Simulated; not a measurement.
**F₂GaH₃OSi: one molecule under many settings**

How do the results and run time of F₂GaH₃OSi respond when the settings are drawn wide?

Program: an electronic-structure code, Gaussian basis. Level of theory: the settings change from run to run. These are calculated values, not measurements.

### 1 The relaxed structure

An earlier PBE0-D4 in a triple-zeta def2 set relaxation fixed the geometry.

SMILES `[F][Ga]([F])[O][SiH3]`, 8 atoms, charge 0, spin multiplicity 1.

Atoms are counted from 1 here; the program's logs count them from 0.

Bond lengths: F1–Ga2 1.733 Å, Ga2–F3 1.728 Å, Ga2–O4 1.744 Å, O4–Si5 1.645 Å, Si5–H6 1.486 Å, Si5–H7 1.486 Å, Si5–H8 1.483 Å. Angles: F1–Ga2–F3 117.4°, F1–Ga2–O4 122.0°, F3–Ga2–O4 120.7°, Ga2–O4–Si5 138.9°, O4–Si5–H6 110.5°, O4–Si5–H7 110.4°, O4–Si5–H8 107.5°, H6–Si5–H7 109.0°, H6–Si5–H8 109.7°, H7–Si5–H8 109.7°.

As a file:

```
F     0.1301   -2.2367    1.4546
Ga    1.1848   -1.1135    0.6605
F     2.8833   -1.4137    0.7578
O     0.5748    0.2708   -0.2071
Si   -0.8710    0.9615   -0.5785
H    -1.6305    1.2763    0.6598
H    -1.6810    0.0441   -1.4220
H    -0.5904    2.2112   -1.3250
```

### 2 r2SCAN0/cc-pVDZ

This run has charge +1, multiplicity 2, atoms shaken by 0.15 Å, density fitting with cc-pVTZ-jkfit, high accuracy.

The input, in.yaml:

```yaml
crystal:
  periodic: [false, false, false]
  atoms:
    - {symbol: F, position_ang: [0.105152, -2.220982, 1.602346]}
    - {symbol: Ga, position_ang: [1.177165, -1.035618, 0.901542]}
    - {symbol: F, position_ang: [2.842711, -1.516927, 1.049022]}
    - {symbol: O, position_ang: [0.437806, -0.101755, -0.135785]}
    - {symbol: Si, position_ang: [-0.936696, 1.034455, -0.415254]}
    - {symbol: H, position_ang: [-1.435877, 1.108056, 0.520913]}
    - {symbol: H, position_ang: [-1.723733, 0.111794, -1.619012]}
    - {symbol: H, position_ang: [-0.340195, 2.140223, -1.561012]}
basis:
  gaussian: {orbitals: cc-pVDZ, fitting: {mean_field: cc-pVTZ-jkfit}}
total_charge: 1
magnetization: {spin_polarized: true, initial_magnetization: 1}
hamiltonian: {xc: {name: r2SCAN0}}
accuracy: high
output: {forces: true}
```

The run is started by

```sh
dft run in.yaml --threads 4 --pin off --events-out ev --progress --plain --max-ram 10444MiB
```

What it wrote (excerpt; [...] marks lines left out):

```text
Functional definition: r2SCAN0
  name "r2SCAN0"
  cite "Bursch, Neugebauer, Ehlert & Grimme, J. Chem. Phys. 156, 134105 (2022) doi:10.1063/5.0086040"
  cite "Furness, Kaplan, Ning, Perdew & Sun, J. Phys. Chem. Lett. 11, 8208 (2020) doi:10.1021/acs.jpclett.0c02405"
  cite "Furness, Kaplan, Ning, Perdew & Sun, J. Phys. Chem. Lett. 11, 9248 (2020) doi:10.1021/acs.jpclett.0c03077"
  parent r2scan
[...]
655 factors; integrals over basis functions are off by at most 1.6e-1 eV
[...]
mean field -67765.99985606 eV, -2490.3545612658 hartree, gradient 2.3e-8 eV, S^2 0.776639; 2 other end points of the search recorded, 0 dependent functions left out
[...]
reference -67765.99985988 eV, -2490.3545614063 hartree; 37, 36 occupied and 65, 66 virtual orbitals, 655 factors
Total energy: -67765.99985988 eV, -2490.3545614063 hartree
Atom 0 at     0.105152    -2.220982     1.602346 Å, force    -0.168456     0.383420     0.080016 eV/Å
Atom 1 at     1.177165    -1.035618     0.901542 Å, force     4.768143    -7.049384     5.827218 eV/Å
Atom 2 at     2.842711    -1.516927     1.049022 Å, force    -0.373016     0.693142    -0.061796 eV/Å
Atom 3 at     0.437806    -0.101755    -0.135785 Å, force    -6.511906     8.086497    -6.414105 eV/Å
Atom 4 at    -0.936696     1.034455    -0.415254 Å, force    12.548433    -3.754837   -19.856690 eV/Å
Atom 5 at    -1.435877     1.108056     0.520913 Å, force    -9.984507     2.157648    18.198009 eV/Å
Atom 6 at    -1.723733     0.111794    -1.619012 Å, force     0.564616     0.727994     0.783452 eV/Å
Atom 7 at    -0.340195     2.140223    -1.561012 Å, force    -0.843307    -1.244480     1.443896 eV/Å
Dipole moment:    -1.497008     1.983722    -1.066580 e Å
```

Wall time 14 s (4 threads of Arm Neoverse V2, shared host); peak memory 0.54 GiB.

Largest force 23.788 eV/Å, ⟨S²⟩ 0.777.

### 3 CAM-B3LYP/6-31G

Options: unrestricted orbitals, finite nuclei, the search for lower states set to full.

The input, in.yaml:

```yaml
crystal:
  periodic: [false, false, false]
  atoms:
    - {symbol: F, position_ang: [0.130109, -2.236736, 1.454630]}
    - {symbol: Ga, position_ang: [1.184768, -1.113505, 0.660475]}
    - {symbol: F, position_ang: [2.883277, -1.413702, 0.757787]}
    - {symbol: O, position_ang: [0.574826, 0.270808, -0.207109]}
    - {symbol: Si, position_ang: [-0.870981, 0.961461, -0.578525]}
    - {symbol: H, position_ang: [-1.630544, 1.276302, 0.659775]}
    - {symbol: H, position_ang: [-1.681025, 0.044126, -1.421980]}
    - {symbol: H, position_ang: [-0.590431, 2.211236, -1.325034]}
basis:
  gaussian: {orbitals: 6-31G, nuclear_model: gaussian}
magnetization: {spin_polarized: true, initial_magnetization: 0}
hamiltonian: {xc: {name: CAM-B3LYP}}
scf: {lower_state_search: full}
output: {forces: true}
```

Same command.

What it wrote (excerpt; [...] marks lines left out):

```text
Functional definition: CAM-B3LYP
  name "CAM-B3LYP"
  cite "Yanai, Tew & Handy, Chem. Phys. Lett. 393, 51 (2004) doi:10.1016/j.cplett.2004.06.011"
  cite "Iikura, Tsuneda, Yanai & Hirao, J. Chem. Phys. 115, 3540 (2001) doi:10.1063/1.1383587"
  cite "Becke, Phys. Rev. A 38, 3098 (1988) doi:10.1103/PhysRevA.38.3098"
  cite "Lee, Yang & Parr, Phys. Rev. B 37, 785 (1988) doi:10.1103/PhysRevB.37.785"
  cite "Vosko, Wilk & Nusair, Can. J. Phys. 58, 1200 (1980) doi:10.1139/p80-159"
[...]
  # Exact exchange under (alpha + beta erf(omega r))/r, Becke's under what is left of 1/r.
[...]
724 factors; integrals over basis functions are off by at most 3.9e-4 eV
300 factors; integrals over basis functions are off by at most 5.6e-6 eV
[...]
mean field -67777.81237256 eV, -2490.7886632402 hartree, gradient 6.1e-5 eV, S^2 0.000000; 0 other end points of the search recorded, 0 dependent functions left out
[...]
reference -67777.81251728 eV, -2490.7886685585 hartree; 37, 37 occupied and 38, 38 virtual orbitals, 724 factors
Total energy: -67777.81251728 eV, -2490.7886685585 hartree
Atom 0 at     0.130109    -2.236736     1.454630 Å, force    -0.236230    -0.228179     0.161719 eV/Å
Atom 1 at     1.184768    -1.113505     0.660475 Å, force     0.096485     0.630076    -0.414813 eV/Å
Atom 2 at     2.883277    -1.413702     0.757787 Å, force     0.361899    -0.104471     0.046876 eV/Å
Atom 3 at     0.574826     0.270808    -0.207109 Å, force     1.829329    -1.600614     0.944593 eV/Å
Atom 4 at    -0.870981     0.961461    -0.578525 Å, force    -1.709532     1.213991    -0.699692 eV/Å
Atom 5 at    -1.630544     1.276302     0.659775 Å, force    -0.149697     0.050262     0.199339 eV/Å
Atom 6 at    -1.681025     0.044126    -1.421980 Å, force    -0.159761    -0.144786    -0.131408 eV/Å
Atom 7 at    -0.590431     2.211236    -1.325034 Å, force    -0.032493     0.183720    -0.106614 eV/Å
Dipole moment:    -0.377337     0.267932    -0.153516 e Å
```

It took 2.1 s on 4 threads of Arm Neoverse V2, shared host; peak memory 0.27 GiB.

Largest force 2.608 eV/Å, dipole 2.34 D, ⟨S²⟩ 0.000.

### 4 r2SCAN/cc-pVTZ-DK

Options: charge -1, multiplicity 2.

in.yaml: that of step 3 with these lines changed.

```diff
@@ -12,6 +12,6 @@
 basis:
-  gaussian: {orbitals: 6-31G, nuclear_model: gaussian}
-magnetization: {spin_polarized: true, initial_magnetization: 0}
-hamiltonian: {xc: {name: CAM-B3LYP}}
-scf: {lower_state_search: full}
+  gaussian: {orbitals: cc-pVTZ-DK}
+total_charge: -1
+magnetization: {spin_polarized: true, initial_magnetization: 1}
+hamiltonian: {xc: {name: r2SCAN}}
 output: {forces: true}
```

The command is unchanged.

What it wrote (excerpt; [...] marks lines left out):

```text
Functional definition: r2SCAN
  name "r2SCAN"
  cite "Furness, Kaplan, Ning, Perdew & Sun, J. Phys. Chem. Lett. 11, 8208 (2020) doi:10.1021/acs.jpclett.0c02405"
  cite "Furness, Kaplan, Ning, Perdew & Sun, J. Phys. Chem. Lett. 11, 9248 (2020) doi:10.1021/acs.jpclett.0c03077"
  parent r2scan
[...]
1278 factors; their error is unknown
[...]
mean field -68328.58241293 eV, -2511.0290888984 hartree, gradient 3.8e-5 eV, S^2 0.753481; 0 other end points of the search recorded, 0 dependent functions left out
[...]
reference -68328.58243340 eV, -2511.0290896509 hartree; 38, 37 occupied and 171, 172 virtual orbitals, 1278 factors
Total energy: -68328.58243340 eV, -2511.0290896509 hartree
Relativity: scalar
Atom 0 at     0.130109    -2.236736     1.454630 Å, force    -1.259636    -1.381903     0.973680 eV/Å
Atom 1 at     1.184768    -1.113505     0.660475 Å, force    -0.067141    -0.205609     0.139798 eV/Å
Atom 2 at     2.883277    -1.413702     0.757787 Å, force     2.121125    -0.366289     0.115727 eV/Å
Atom 3 at     0.574826     0.270808    -0.207109 Å, force    -0.909069     2.029795    -1.272158 eV/Å
Atom 4 at    -0.870981     0.961461    -0.578525 Å, force     0.887044    -0.560650     0.316676 eV/Å
Atom 5 at    -1.630544     1.276302     0.659775 Å, force    -0.271979     0.165273     0.029020 eV/Å
Atom 6 at    -1.681025     0.044126    -1.421980 Å, force    -0.279447     0.059757    -0.152305 eV/Å
Atom 7 at    -0.590431     2.211236    -1.325034 Å, force    -0.220897     0.259626    -0.150437 eV/Å
Dipole moment:    -0.169683     0.202245    -0.122135 e Å
```

Run time: 8.5 s. Hardware: 4 threads of Arm Neoverse V2, shared host; peak memory 0.38 GiB.

Largest force 2.562 eV/Å, ⟨S²⟩ 0.753.

### 5 wB97/def2-TZVPP

Set apart from the defaults: atoms shaken by 0.08 Å, a grid of angular degree 23, a point charge of 0.50 e beside it.

The input, in.yaml:

```yaml
crystal:
  periodic: [false, false, false]
  atoms:
    - {symbol: F, position_ang: [0.037327, -2.201796, 1.527877]}
    - {symbol: Ga, position_ang: [1.157390, -1.067090, 0.620870]}
    - {symbol: F, position_ang: [2.942148, -1.296248, 0.772933]}
    - {symbol: O, position_ang: [0.325068, 0.277976, -0.151662]}
    - {symbol: Si, position_ang: [-0.910516, 0.921669, -0.632900]}
    - {symbol: H, position_ang: [-1.695103, 1.309513, 0.732292]}
    - {symbol: H, position_ang: [-1.676343, -0.068536, -1.222566]}
    - {symbol: H, position_ang: [-0.618615, 2.285560, -1.407509]}
basis:
  gaussian: {orbitals: def2-TZVPP, final_grid: {core_spheres: 8, valence_spheres: 7, degree: 23}, point_charges: [{charge: 0.50, position_ang: [6.997, -0.226, 0.663]}]}
hamiltonian: {xc: {name: wB97}}
output: {forces: true}
```

The command is unchanged.

What it wrote (excerpt; [...] marks lines left out):

```text
Functional definition: wB97
  name "wB97"
  cite "Chai & Head-Gordon, J. Chem. Phys. 128, 084106 (2008) doi:10.1063/1.2834918"
  cite "Becke, J. Chem. Phys. 107, 8554 (1997) doi:10.1063/1.475007"
[...]
  # The coefficients of nought are those of the uniform gas.
[...]
      + integral(e_c_pw_opposite_spin*poly(b97_u_opposite, 1, cos1, cos2, cos3, cos4))
1296 factors; their error is unknown
390 factors; integrals over basis functions are off by at most 2.6e-5 eV
[...]
mean field -67794.50105823 eV, -2491.4019611267 hartree, gradient 3.6e-5 eV, S^2 0.000000; 0 other end points of the search recorded, 0 dependent functions left out
[...]
reference -67794.50104694 eV, -2491.4019607118 hartree; 37, 37 occupied and 188, 188 virtual orbitals, 1296 factors
Total energy: -67794.50104694 eV, -2491.4019607118 hartree
Atom 0 at     0.037327    -2.201796     1.527877 Å, force     1.608946     1.284699    -1.180783 eV/Å
Atom 1 at     1.157390    -1.067090     0.620870 Å, force    -0.432098    -0.977506     1.291985 eV/Å
Atom 2 at     2.942148    -1.296248     0.772933 Å, force    -1.728161     0.287493    -0.283608 eV/Å
Atom 3 at     0.325068     0.277976    -0.151662 Å, force     8.273817    -4.215792     2.602826 eV/Å
Atom 4 at    -0.910516     0.921669    -0.632900 Å, force    -6.498724     6.505906     0.213039 eV/Å
Atom 5 at    -1.695103     1.309513     0.732292 Å, force     0.574108    -0.118533    -1.627680 eV/Å
Atom 6 at    -1.676343    -0.068536    -1.222566 Å, force    -1.389197    -1.158959    -1.536443 eV/Å
Atom 7 at    -0.618615     2.285560    -1.407509 Å, force    -0.374028    -1.589257     0.513683 eV/Å
Dipole moment:     0.001072     0.067664    -0.333815 e Å
```

Wall time 2.2 s (4 threads of Arm Neoverse V2, shared host); peak memory 0.4 GiB.

Largest force 9.644 eV/Å, dipole 1.64 D.

(Continued in part 2 of 2.)
